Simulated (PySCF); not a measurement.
**wB97X-V/STO-3G run of [SiCl3]+ (SMILES Cl[Si+](Cl)Cl)**

What is the energy change on altering one bond length of [SiCl3]+ at wB97X-V/STO-3G? 

The calculation is run with PySCF 2.14.0.

8 further runs of the same task are left out: 1 that didn't finish, 7 set aside as unsound or not needed.

## Step 1: The molecule

The species is [SiCl3]+ (4 atoms), meant as a singlet with charge +1. SMILES: `Cl[Si+](Cl)Cl`. The shape is that of a PBE0-D4/def2-TZVP optimisation.

Bond lengths: Cl1–Si2 1.947 Å, Si2–Cl3 1.947 Å, Si2–Cl4 1.947 Å. Angles: Cl1–Si2–Cl3 120.0°, Cl1–Si2–Cl4 120.0°, Cl3–Si2–Cl4 120.0°.

## Step 2: The energy at wB97X-V/STO-3G

input.xyz

```xyz
4

Cl    -1.556000    -0.622300     0.990900
Si     0.000000    -0.000100    -0.000100
Cl     1.772000    -0.669600     0.449500
Cl    -0.216000     1.292000    -1.440300
```

run.py

```python
from pyscf import gto, dft

system = gto.M(
    atom='input.xyz',
    basis='sto-3g',
    spin=0,
    max_memory=1860,
    verbose=3,
    charge=1,
)

ks = dft.RKS(system, xc='wb97x-v')
ks.grids.level = 5
ks.nlcgrids.level = 1
ks.conv_tol = 1e-10
ks.kernel()
if not ks.converged:
    ks = ks.newton().run(ks.mo_coeff, ks.mo_occ)

energy = ks.e_tot
print('Final energy', energy)
```

The run is started by

```console
$ OMP_NUM_THREADS=1 python run.py
```

Log:

```text
converged SCF energy = -1651.32898304743
Final energy -1651.3289830474284
```

Wall time 26 s (1 thread of Arm Neoverse V1, shared host); peak memory 0.27 GiB.

## Step 3: The distorted shape

input.py

```python
from pyscf import gto, dft

mol = gto.M(
    atom='''
Cl      -1.448003      -1.268333       1.710982
Si       0.107997      -0.646133       0.719982
Cl       1.879997      -1.315633       1.169582
Cl      -0.216000       1.292000      -1.440300
''',
    charge=1,
    basis='sto-3g',
    verbose=4,
    max_memory=1860,
    spin=0,
)

ks = dft.RKS(mol, xc='wb97x-v')
ks.nlcgrids.level = 1
ks.grids.level = 5
ks.conv_tol = 1e-10
ks.kernel()
if not ks.converged:
    ks = ks.newton().run(ks.mo_coeff, ks.mo_occ)

etot = ks.e_tot
print(f'total energy: {etot:.8f} hartree')
```

The run is started by

```console
$ OMP_NUM_THREADS=1 python input.py
```

Log:

```text
PySCF version 2.14.0

[INPUT] num. atoms = 4
[INPUT] num. electrons = 64
[INPUT] charge = 1
[INPUT] spin (= nelec alpha-beta = 2S) = 0
[INPUT] symmetry False subgroup None
[INPUT] Mole.unit = angstrom
[INPUT] Symbol           X                Y                Z      unit          X                Y                Z       unit  Magmom
[INPUT]  1 Cl    -1.448003000000  -1.268333000000   1.710982000000 AA   -2.736329097549  -2.396802004748   3.233287384061 Bohr   0.0
[INPUT]  2 Si     0.107997000000  -0.646133000000   0.719982000000 AA    0.204084752275  -1.221014410044   1.360568794617 Bohr   0.0
[INPUT]  3 Cl     1.879997000000  -1.315633000000   1.169582000000 AA    3.552679445004  -2.486186050440   2.210189660221 Bohr   0.0
[INPUT]  4 Cl    -0.216000000000   1.292000000000  -1.440300000000 AA   -0.408180842906   2.441526152938  -2.721772537211 Bohr   0.0

nuclear repulsion = 289.944721708448
number of shells = 20
number of NR pGTOs = 108
number of NR cGTOs = 36
basis = sto-3g
ecp = {}

******** <class 'pyscf.dft.rks.RKS'> ********
method = RKS
initial guess = minao
damping factor = 0
level_shift factor = 0
DIIS = <class 'pyscf.scf.diis.CDIIS'>
diis_start_cycle = 1
diis_space = 8
diis_damp = 0
SCF conv_tol = 1e-10
SCF conv_tol_grad = None
SCF max_cycles = 50
direct_scf = True
direct_scf_tol = 1e-13
XC library pyscf.dft.libxc version 7.0.0
    S. Lehtola, C. Steigemann, M. J.T. Oliveira, and M. A.L. Marques.,  SoftwareX 7, 1–5 (2018)
XC functionals = wb97x-v
    N. Mardirossian and M. Head-Gordon.,  Phys. Chem. Chem. Phys. 16, 9904-9924 (2014)
radial grids:
    Treutler-Ahlrichs [JCP 102, 346 (1995); DOI:10.1063/1.469408] (M4) radial grids

becke partition: Becke, JCP 88, 2547 (1988); DOI:10.1063/1.454033
pruning grids: <function nwchem_prune>
grids dens level: 5
symmetrized grids: False
atomic radii adjust function: <function treutler_atomic_radii_adjust>
** Following is NLC and NLC Grids **
NLC functional = wb97x-v
radial grids:
    Treutler-Ahlrichs [JCP 102, 346 (1995); DOI:10.1063/1.469408] (M4) radial grids

becke partition: Becke, JCP 88, 2547 (1988); DOI:10.1063/1.454033
pruning grids: <function nwchem_prune>
grids dens level: 1
symmetrized grids: False
atomic radii adjust function: <function treutler_atomic_radii_adjust>
small_rho_cutoff = 0
Set gradient conv threshold to 1e-05
Initial guess from minao.
tot grids = 172696
tot grids = 25360
init E= -1650.66329529509
  HOMO = -0.499585585119174  LUMO = -0.230293782614505  gap/eV = 7.32780
cycle= 1 E= -1650.86253240706  delta_E= -0.199  |g|= 0.627  |ddm|= 2.65
  HOMO = -0.349188849036602  LUMO = -0.344386636619013  gap/eV = 0.13067
cycle= 2 E= -1649.05932788116  delta_E=  1.8  |g|= 1.33  |ddm|= 4.78
  HOMO = -0.588421650139102  LUMO = -0.361897556755105  gap/eV = 6.16403
cycle= 3 E= -1651.09720563641  delta_E= -2.04  |g|= 0.273  |ddm|= 4.37
  HOMO = -0.491996064126813  LUMO = -0.324515693318424  gap/eV = 4.55737
cycle= 4 E= -1651.19034592444  delta_E= -0.0931  |g|= 0.125  |ddm|= 0.904
  HOMO = -0.59575423148283  LUMO = -0.306573685371741  gap/eV = 7.86900
cycle= 5 E= -1651.2042212684  delta_E= -0.0139  |g|= 0.0356  |ddm|= 0.35
  HOMO = -0.572100973345937  LUMO = -0.312333565007591  gap/eV = 7.06863
cycle= 6 E= -1651.20564316227  delta_E= -0.00142  |g|= 0.00456  |ddm|= 0.159
  HOMO = -0.57105791838499  LUMO = -0.313498088931943  gap/eV = 7.00856
cycle= 7 E= -1651.2056663732  delta_E= -2.32e-05  |g|= 0.00464  |ddm|= 0.0339
  HOMO = -0.57251068093049  LUMO = -0.313528278170356  gap/eV = 7.04727
cycle= 8 E= -1651.20568383501  delta_E= -1.75e-05  |g|= 0.00136  |ddm|= 0.0115
  HOMO = -0.572742939848647  LUMO = -0.313619445714802  gap/eV = 7.05111
cycle= 9 E= -1651.20568553282  delta_E= -1.7e-06  |g|= 0.000226  |ddm|= 0.00452
  HOMO = -0.57283257147413  LUMO = -0.313599547114451  gap/eV = 7.05409
cycle= 10 E= -1651.20568557991  delta_E= -4.71e-08  |g|= 1.28e-05  |ddm|= 0.000957
  HOMO = -0.572823218102559  LUMO = -0.313601208780976  gap/eV = 7.05379
cycle= 11 E= -1651.20568558012  delta_E= -2.09e-10  |g|= 3.11e-06  |ddm|= 6.8e-05
  HOMO = -0.572824391245477  LUMO = -0.313600937700054  gap/eV = 7.05383
cycle= 12 E= -1651.20568558013  delta_E= -1.05e-11  |g|= 3.15e-07  |ddm|= 1.43e-05
  HOMO = -0.572824471577221  LUMO = -0.313600984617131  gap/eV = 7.05383
Extra cycle  E= -1651.20568558013  delta_E= 2.73e-12  |g|= 1.62e-07  |ddm|= 1.58e-06
converged SCF energy = -1651.20568558013
total energy: -1651.20568558 hartree
```

Run time: 35 s. Hardware: 1 thread of Arm Neoverse V1, shared host; peak memory 0.27 GiB.

## Step 4: Summary of results

Level: wB97X-V/STO-3G.

| quantity | value |
| --- | --- |
| first shape: total energy | -1651.32898 Eh |
| first shape: HOMO energy | -17.67 eV |
| first shape: LUMO energy | -5.98 eV |
| first shape: HOMO–LUMO gap | 11.69 eV |
| distorted shape: total energy | -1651.20569 Eh |
| distorted shape: HOMO energy | -15.59 eV |
| distorted shape: LUMO energy | -8.53 eV |
| distorted shape: HOMO–LUMO gap | 7.05 eV |
| energy change with the Si2–Cl4 bond stretched from 1.947 to 2.920 Å | 3.355 eV |

What this shows: With the Si2–Cl4 bond stretched from 1.947 to 2.920 Å the energy rises by 3.36 eV (324 kJ/mol). The first shape isn't relaxed at this level, so the change isn't measured from a minimum. The minimal basis adds a large error of its own. Mulliken charges (first shape) run from -0.04 on Cl1 to +1.11 on Si2.
